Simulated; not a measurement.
# CaAsPt: relaxation and properties, part 3 of 3

The task, for CaAsPt: relax cell and atoms and see whether it has a gap, which orbitals make up the states near it and how charge is shared.

DFT PBEsol, scalar-relativistic, plane waves, PAW. Earlier steps stand in the parts before.

## (4) Bands, states and charges

input.yaml reads:

```yaml
crystal:
  lattice:
    - [-2.0795436897, 2.0795436897, 21.9153991931]
    - [2.0795436897, -2.0795436897, 21.9153991931]
    - [2.0795436897, 2.0795436897, -21.9153991931]
  atoms:
    - { symbol: Ca, position: [0.5005379625, 0.0005379625, 0.5] }
    - { symbol: Ca, position: [0.7505379625, 0.7505379625, 0.0] }
    - { symbol: Ca, position: [0.334205506, 0.834205506, 0.5] }
    - { symbol: Ca, position: [0.584205506, 0.584205506, 0.0] }
    - { symbol: Ca, position: [0.6671430657, 0.1671430657, 0.5] }
    - { symbol: Ca, position: [0.9171430657, 0.9171430657, 0.0] }
    - { symbol: As, position: [0.8063671427, 0.3063671427, 0.5] }
    - { symbol: As, position: [0.2228501116, 0.2228501116, 0.0] }
    - { symbol: As, position: [0.9728501116, 0.4728501116, 0.5] }
    - { symbol: As, position: [0.0563671427, 0.0563671427, 0.0] }
    - { symbol: As, position: [0.3899772992, 0.3899772992, 0.0] }
    - { symbol: As, position: [0.1399772992, 0.6399772992, 0.5] }
    - { symbol: Pt, position: [0.1117071657, 0.1117071657, 0.0] }
    - { symbol: Pt, position: [0.8617071657, 0.3617071657, 0.5] }
    - { symbol: Pt, position: [0.0278840024, 0.5278840024, 0.5] }
    - { symbol: Pt, position: [0.4453332343, 0.4453332343, 0.0] }
    - { symbol: Pt, position: [0.1953332343, 0.6953332343, 0.5] }
    - { symbol: Pt, position: [0.2778840024, 0.2778840024, 0.0] }
basis:
  ecutwfc: 420
kpoints:
  mp_grid: { grid: [12, 12, 12] }
  band_path:
    path:
      - [[0.0, 0.0, 0.0], [0.0, 0.0, 0.5], [0.25, 0.25, 0.25], [0.0, 0.5, 0.0], [0.0, 0.0, 0.0], [0.5, 0.5, -0.5], [0.25225101, 0.74774899, -0.25225101]]
      - [[-0.25225101, 0.25225101, 0.25225101], [0.0, 0.0, 0.0]]
      - [[0.0, 0.0, 0.5], [-0.00450202, 0.00450202, 0.5]]
      - [[0.5, 0.5, -0.00450202], [0.5, 0.5, -0.5]]
    npoints: 10
hamiltonian:
  xc: pbesol
scf:
  occupations: { method: gaussian, width: 0.1 }
  n_extra_bands: 45
output:
  forces: true
  stress: true
  eigenvalues: true
  populations: true
  dos: { projected: true, de: 0.02, nscf_kmesh: { grid: [18, 18, 18] } }
  bader: false
```

Started as:

```sh
> dft run input.yaml --threads 8 --pin off --max-ram 22528MiB --backend cpu --events-out ev --progress --plain --runs-dir out
```

What it wrote:

```text
Warning: RAYON_NUM_THREADS=8 ignored (pool sized by the plan → 8); use --threads N
basis.fft_grid_basis auto: the FFT boxes are laid along the combinations [[1, 0, 1], [0, 1, 1], [0, 0, 1]] of the cell's own vectors, 4.159, 4.159 and 22.112 Å long. The dense box has 30×30×150 points. Along the cell's own vectors, as sized, it would have 150×150×150, 25.00 times as many. Of the 8 symmetry operations that the crystal satisfies within crystal.symmetry.tolerance (time reversal apart; of a slab, those that keep its plane) the dense box along the cell's own vectors carries 8, and the one as laid loses 6 of those. basis.fft_grid_basis: typed keeps the cell's own vectors: state it where this run's energies or levels are differenced outside the engine with another run's, or held beside a run that keeps those vectors.
scf.n_extra_bands = 45 over 129 filled bands (N_el = 258.0): the run solves 174 bands
Engine: dft, x86_64-unknown-linux-gnu
Pseudopotentials: kind: paw
Pseudopotential: Ca, paw, valence charge 10, recommended cutoff 420 eV (normal), Ca.paw
Pseudopotential: As, paw, valence charge 15, recommended cutoff 420 eV (normal), As.paw
Pseudopotential: Pt, paw, valence charge 18, recommended cutoff 420 eV (normal), Pt.paw
Functional definition: PBEsol
  exchange = pbesol_x
  correlation = pbesol_c
Crystal: 18 atoms, lattice volume = 379.093 Å³
Basis set: ecut = 420 eV, 7341 PW (Γ), FFT grids on a1+a3, a2+a3, a3, exchange–correlation on 60×60×300 points (8 copies of the dense FFT grid, shifted against one another)
Bands: 174, of which v1, the nominal top of the filled ones, is band 129 counted from 1 (128 counted from 0)
Symmetry: 8 space group operations
Space group: I41md (ITA 109), of the structure as read, at distance tolerance 7.2e-5 Å
k-points: 163 of 1728 (time reversal used)
Non-local potential: Ca, projectors of the file, l = 0: 3, l = 1: 2, l = 2: 2
Non-local potential: As, projectors of the file, l = 0: 2, l = 1: 2, l = 2: 3, l = 3: 1
Non-local potential: Pt, projectors of the file, l = 0: 3, l = 1: 2, l = 2: 2, l = 3: 1
PAW form: soft (Blöchl's): semilocal exchange-correlation on the pseudo side does not see the compensation charge
PAW frozen core: Ca, regenerated for the run's functional, and the local potential with it (the file was generated under x = pbe(κ = 0.804, μ = 0.2195149727645171), c = pbe(β = 0.06672455060314922))
PAW frozen core: As, regenerated for the run's functional, and the local potential with it (the file was generated under x = pbe(κ = 0.804, μ = 0.2195149727645171), c = pbe(β = 0.06672455060314922))
PAW frozen core: Pt, regenerated for the run's functional, and the local potential with it (the file was generated under x = pbe(κ = 0.804, μ = 0.2195149727645171), c = pbe(β = 0.06672455060314922))
PAW one-centre angular grid: Ca, 110 points (default); XC on 64 Gauss nodes
PAW one-centre angular grid: As, 590 points (default); XC on 64 Gauss nodes
PAW one-centre angular grid: Pt, 590 points (default); XC on 64 Gauss nodes
Initial density: superposition of atomic densities (neutral atoms: chi_scale 0, normalization atom), corrected by the library's trained network
Initial wavefunctions: pseudopotential atomic-orbital guess
Functional: x = pbesol(κ = 0.804, μ = 0.12345679012345678), c = pbesol(β = 0.046)
SCF iter   1: F=—  HF=-113961.586062 eV  |F-HF|=—  |Δ(HF+E_count)|=         —  Δρ=3.44e-3  dr2=4.43e-2  ethr=1.77e-3  ⟨swp⟩=6.5  Hψ=118123  notcnv=0  defer=2607
preconditioner: auto → Kerker (q_TF=auto, 2.559 Å⁻¹)  [metal: Δε(μ)=0.003 eV  Ē_g=12.946 eV  σ=0.100 eV  W_gap=0.02  n_scr=108 (ndim 8)  ℏωp=22.4 eV  f_vac=0.000  D(μ)=6.48/eV (n_scr^D=36)]
SCF iter   2: F=—  HF=-113961.581289 eV  |F-HF|=—  |Δ(HF+E_count)|=   4.77e-3  Δρ=1.96e-3  dr2=1.83e-2  ethr=1.72e-5  ⟨swp⟩=2.1  Hψ=41211  notcnv=0  defer=3393
SCF iter   3: F=—  HF=-113961.579304 eV  |F-HF|=—  |Δ(HF+E_count)|=   1.99e-3  Δρ=6.09e-4  dr2=3.79e-3  ethr=7.08e-6  ⟨swp⟩=2.3  Hψ=34288  notcnv=0  defer=3393
SCF iter   4: F=—  HF=-113961.579014 eV  |F-HF|=—  |Δ(HF+E_count)|=   2.89e-4  Δρ=2.20e-4  dr2=8.93e-4  ethr=1.47e-6  ⟨swp⟩=2.6  Hψ=36190  notcnv=0  defer=3393
SCF iter   5: F=—  HF=-113961.578931 eV  |F-HF|=—  |Δ(HF+E_count)|=   8.31e-5  Δρ=8.86e-5  dr2=1.57e-4  ethr=3.46e-7  ⟨swp⟩=2.0  Hψ=38314  notcnv=0  defer=3393
SCF iter   6: F=—  HF=-113961.578912 eV  |F-HF|=—  |Δ(HF+E_count)|=   1.94e-5  Δρ=4.60e-5  dr2=4.25e-5  ethr=6.08e-8  ⟨swp⟩=2.0  Hψ=38391  notcnv=0  defer=3393
SCF iter   7: F=—  HF=-113961.579450 eV  |F-HF|=—  |Δ(HF+E_count)|=   5.38e-4  Δρ=1.91e-5  dr2=4.32e-6  ethr=1.65e-8  ⟨swp⟩=2.0  Hψ=38384  notcnv=0  defer=3393
SCF iter   8: F=—  HF=-113961.579450 eV  |F-HF|=—  |Δ(HF+E_count)|=   1.28e-7  Δρ=5.50e-6  dr2=3.78e-7  ethr=1.67e-9  ⟨swp⟩=2.0  Hψ=29463  notcnv=0  defer=3393
SCF iter   9: F=-113961.579450 eV  HF=-113961.579450 eV  |F-HF|=1.02e-7  |Δ(HF+E_count)|=   2.10e-8  Δρ=2.47e-6  dr2=6.42e-8  ethr=3.88e-11  ⟨swp⟩=9.9  Hψ=140210  notcnv=0
SCF 1 converged in 9 iterations: F = -113961.579450 eV  dr2 = 6.42e-8
NSCF: frozen V_eff on 94 k-points
NSCF: frozen V_eff on 480 k-points
SCF converged after 9 iterations
Free energy (F): -113961.579450 eV
Harris-Foulkes:  -113961.579450 eV  (|F-HF|=1.02e-7)
Internal energy: -113961.546835 eV  (E = F + TS)
E sigma→0 (E₀):  -113961.563142 eV
Entropy (-TS):   -0.032615 eV (-1.812 meV/atom)
Fermi energy:    12.347932 eV
--- Per-component energies (eV) ---
  E_band       = -3708.099396
  E_kinetic    = 6138.432380
  E_local      = -28638.717222  (includes V_loc(G=0)·N_el)
  E_nonlocal   = -2398.201625
  E_hartree    = 12643.770142
  E_xc         = -2858.072283
  E_vxc        = -3324.074554  (∫ρ·V_xc dr)
  E_paw        = -71690.027809  (= ΣΔE_a)
  E_vpaw       = -773.059645  (= ΣTr[D̂ρ^β])
  E_aug_tail   = 0.001153  (compensation charges beyond the density's cutoff)
  E_ewald      = -27166.964796
  E_core_change = 8.233225  (= ΣΔE_core)
  E_smearing   = -0.032615  (= −TS)
  E_closure    = -0.000000  (closes the sum)
  Σ components = -113961.579450   (vs F -113961.579450, Δ=0.00e0)
--- Forces (eV/Å), atoms counted from 1 ---
  atom   1  Ca    -0.00000000    -0.00000000    -0.00015242
  atom   2  Ca     0.00000000    -0.00000000    -0.00015242
  atom   3  Ca    -0.00000000     0.00000000     0.00028922
  atom   4  Ca     0.00000000     0.00000000     0.00028922
  atom   5  Ca    -0.00000000    -0.00000000    -0.00029402
  atom   6  Ca     0.00000000    -0.00000000    -0.00029402
  atom   7  As    -0.00000000     0.00000000     0.00032523
  atom   8  As     0.00000000     0.00000000     0.00216487
  atom   9  As     0.00000000     0.00000000     0.00216487
  atom  10  As     0.00000000     0.00000000     0.00032523
  atom  11  As    -0.00000000     0.00000000    -0.00011436
  atom  12  As    -0.00000000    -0.00000000    -0.00011436
  atom  13  Pt     0.00000000    -0.00000000     0.00088705
  atom  14  Pt    -0.00000000    -0.00000000     0.00088705
  atom  15  Pt    -0.00000000     0.00000000    -0.00080865
  atom  16  Pt    -0.00000000     0.00000000    -0.00230689
  atom  17  Pt     0.00000000     0.00000000    -0.00230689
  atom  18  Pt    -0.00000000     0.00000000    -0.00080865
  max |Σ_I F_I| component: 1.99e-5 eV/Å
--- Stress (GPa, compression-positive) ---
        0.001851       0.000000      -0.000000
        0.000000       0.001851       0.000000
       -0.000000       0.000000      -0.004063
  P = ⅓ Tr σ = -0.0001 GPa (-0.001 kbar)
--- Band table (eV; the first three rows and the last of 163) ---
  k-point 0: bands = ["-85.9793", "-85.9793", "-85.9575", "-85.9575", "-85.8822", "-85.8822", "-40.3128", "-40.3128", "-40.2936", "-40.2936", "-40.2843", "-40.2843", "-40.2812", "-40.2812", "-40.2029", "-40.2029", "-40.1949", "-40.1949", "-39.9948", "-39.9948", "-39.9729", "-39.9729", "-39.9169", "-39.9169", "-28.1564", "-28.1564", "-28.1266", "-28.1266", "-28.1090", "-28.1090", "-23.2487", "-23.2487", "-23.2477", "-23.2477", "-23.2427", "-23.2427", "-23.2358", "-23.2358", "-23.2354", "-23.2354", "-23.1983", "-23.1983", "-23.1980", "-23.1980", "-23.1783", "-23.1783", "-23.1761", "-23.1761", "-23.1761", "-23.1761", "-23.1761", "-23.1761", "-23.1754", "-23.1754", "-23.1588", "-23.1588", "-23.1574", "-23.1574", "-23.1544", "-23.1544", "-9.3097", "-9.3022", "-9.2725", "-9.2556", "-9.2544", "-9.2544", "-9.2479", "-9.2479", "-9.2326", "-9.2293", "-9.2293", "-9.2257", "-9.2257", "-9.2231", "-9.2080", "-9.2080", "-9.2039", "-9.2039", "0.0676", "0.2582", "0.3288", "0.7719", "0.8327", "1.0962", "6.2455", "6.3356", "6.4128", "6.6436", "6.7806", "6.9213", "7.1163", "7.1163", "7.4090", "7.4090", "7.9128", "7.9128", "8.6398", "8.6398", "8.6685", "8.7043", "8.7710", "8.8430", "8.9770", "8.9868", "9.0082", "9.0082", "9.1476", "9.3404", "9.3665", "9.4008", "9.4008", "9.4091", "9.4635", "9.5081", "9.5366", "9.8611", "9.9814", "10.9588", "10.9588", "11.4094", "11.4094", "11.6145", "11.7918", "12.1185", "12.1185", "12.1857", "12.1857", "12.9725", "12.9725", "13.0711", "13.5126", "13.5126", "13.5672", "14.2133", "14.2387", "14.3694", "14.4145", "14.4719", "14.9688", "15.0838", "15.1579", "15.7713", "15.8365", "16.2229", "16.5702", "16.6242", "16.6242", "16.6570", "16.6687", "16.6917", "16.6917", "16.7027", "16.7664", "16.8177", "16.8177", "16.8402", "16.8443", "16.9137", "16.9292", "16.9608", "16.9608", "17.0248", "17.0422", "17.0422", "17.1761", "17.4169", "17.4169", "17.4423", "18.5223", "18.7310", "19.0135", "19.0850", "19.1179", "19.1179"]
[... 3 lines left out ...]
--- Löwdin populations: 18 sites ---
  site symbol       q [e]
     0     Ca      8.4944
     1     Ca      8.4944
     2     Ca      8.4934
     3     Ca      8.4934
     4     Ca      8.5004
     5     Ca      8.5004
     6     As     15.8584
     7     As     15.8354
     8     As     15.8354
     9     As     15.8584
    10     As     15.8700
    11     As     15.8700
    12     Pt     18.1340
    13     Pt     18.1340
    14     Pt     18.1236
    15     Pt     18.1100
    16     Pt     18.1100
    17     Pt     18.1236
  spilling = 0.012251 (of n_electrons = 258.000000)
```

Wall time 12 min (8 threads of Oxide Virtual Turin-like (Zen 5), shared host); peak memory 17 GiB.

Per atom:

```
atom  Löwdin electrons
 Ca1              8.49
 Ca2              8.49
 Ca3              8.49
 Ca4              8.49
 Ca5              8.50
 Ca6              8.50
 As7             15.86
 As8             15.84
 As9             15.84
As10             15.86
As11             15.87
As12             15.87
Pt13             18.13
Pt14             18.13
Pt15             18.12
Pt16             18.11
Pt17             18.11
Pt18             18.12
```

The Löwdin counts miss 3.16 of the 258 electrons, which the atomic orbitals do not span, so they are no charges.

From bands.tsv, the levels nearest the Fermi level at the path's corners, in eV from the Fermi level:

```
point  band 125  band 126  band 127  band 128  band 129  band 130  band 131  band 132
    Γ     -0.23     -0.16     -0.16      0.62      0.62      0.72      1.17      1.17
    X     -1.53     -1.53     -0.98     -0.98     -0.94     -0.94     -0.54     -0.54
    P     -1.53     -1.53     -0.98     -0.98     -0.94     -0.94     -0.54     -0.54
    N     -1.00     -0.61     -0.29      0.33      0.34      0.79      0.89      0.98
    Γ     -0.23     -0.16     -0.16      0.62      0.62      0.72      1.17      1.17
    M      0.06      0.06      0.22      0.22      0.56      0.56      1.18      1.18
    S     -0.99     -0.62     -0.29      0.32      0.35      0.80      0.89      0.96
   S0     -0.99     -0.62     -0.29      0.32      0.35      0.80      0.89      0.96
    Γ     -0.23     -0.16     -0.16      0.62      0.62      0.72      1.17      1.17
    X     -1.53     -1.53     -0.98     -0.98     -0.94     -0.94     -0.54     -0.54
    R     -1.53     -1.53     -0.98     -0.98     -0.94     -0.94     -0.54     -0.54
    G     -1.53     -1.53     -0.98     -0.98     -0.94     -0.94     -0.54     -0.54
    M      0.06      0.06      0.22      0.22      0.56      0.56      1.18      1.18
```

Counts of states by energy window (eV from the Fermi level), total and by projection:

```csv
from,to,total,Ca 4s,As 4p,Pt 6s,Pt 5d
-6,-5,12.54,0.28,5.46,1.60,4.80
-5,-4,15.92,0.59,6.03,0.09,8.92
-4,-3,21.70,0.59,2.21,0.73,17.58
-3,-2,18.22,0.36,1.21,1.10,14.60
-2,-1,10.12,0.29,3.77,0.46,4.44
-1,0,10.22,0.15,4.91,0.24,3.44
0,1,6.56,0.37,2.51,0.16,1.43
1,2,5.30,0.60,0.90,0.19,0.48
2,3,7.20,0.41,0.65,0.44,0.33
3,4,14.15,1.13,1.19,1.22,0.75
4,5,25.18,0.72,1.07,0.49,0.55
5,6,19.06,2.03,1.15,0.47,0.41
```

Below -6 eV lie 169 or so more states.

## (5) What came out

What follows sums up all 3 parts. Changes of volume or cell count from the first structure of part 1.

```
                                                               quantity                                                                       value
                                            relaxed cell (conventional)  a = 4.159 Å, b = 4.159 Å, c = 43.831 Å, α = 90.00°, β = 90.00°, γ = 90.00°
                                                   space group (0.01 Å)                                                            I4_1md (No. 109)
                                                                 volume                                                               21.06 Å³/atom
formation energy (elements from runs with the same settings, not shown)                                                               -1.01 eV/atom
                                                                    gap                                                                none (metal)
                                              states at the Fermi level                                                        6.63 per eV per cell
```

What this shows: The cell shrank by 2.0 % in volume on relaxing. Measured lattice constant a of CaAsPt: 4.18 Å (quoted in “CaPtAs: a new noncentrosymmetric superconductor”, 2019, arxiv:1912.01993). This calculation gives 4.159 Å (-0.5 %). Measured lattice constant c of CaAsPt: 43.7 Å (quoted in “CaPtAs: a new noncentrosymmetric superconductor”, 2019, arxiv:1912.01993). This calculation gives 43.831 Å (+0.3 %). That is the cell relaxed with PBEsol, without thermal expansion or zero-point motion. It comes out metallic. Of the projected weight within 0.25 eV of the Fermi level, the largest part is As 4p (59 %) and Pt 5d (35 %). The projections leave out shells that the potentials don't hold, such as empty d states. Spin-orbit coupling is left out, which matters for the bands of Pt.
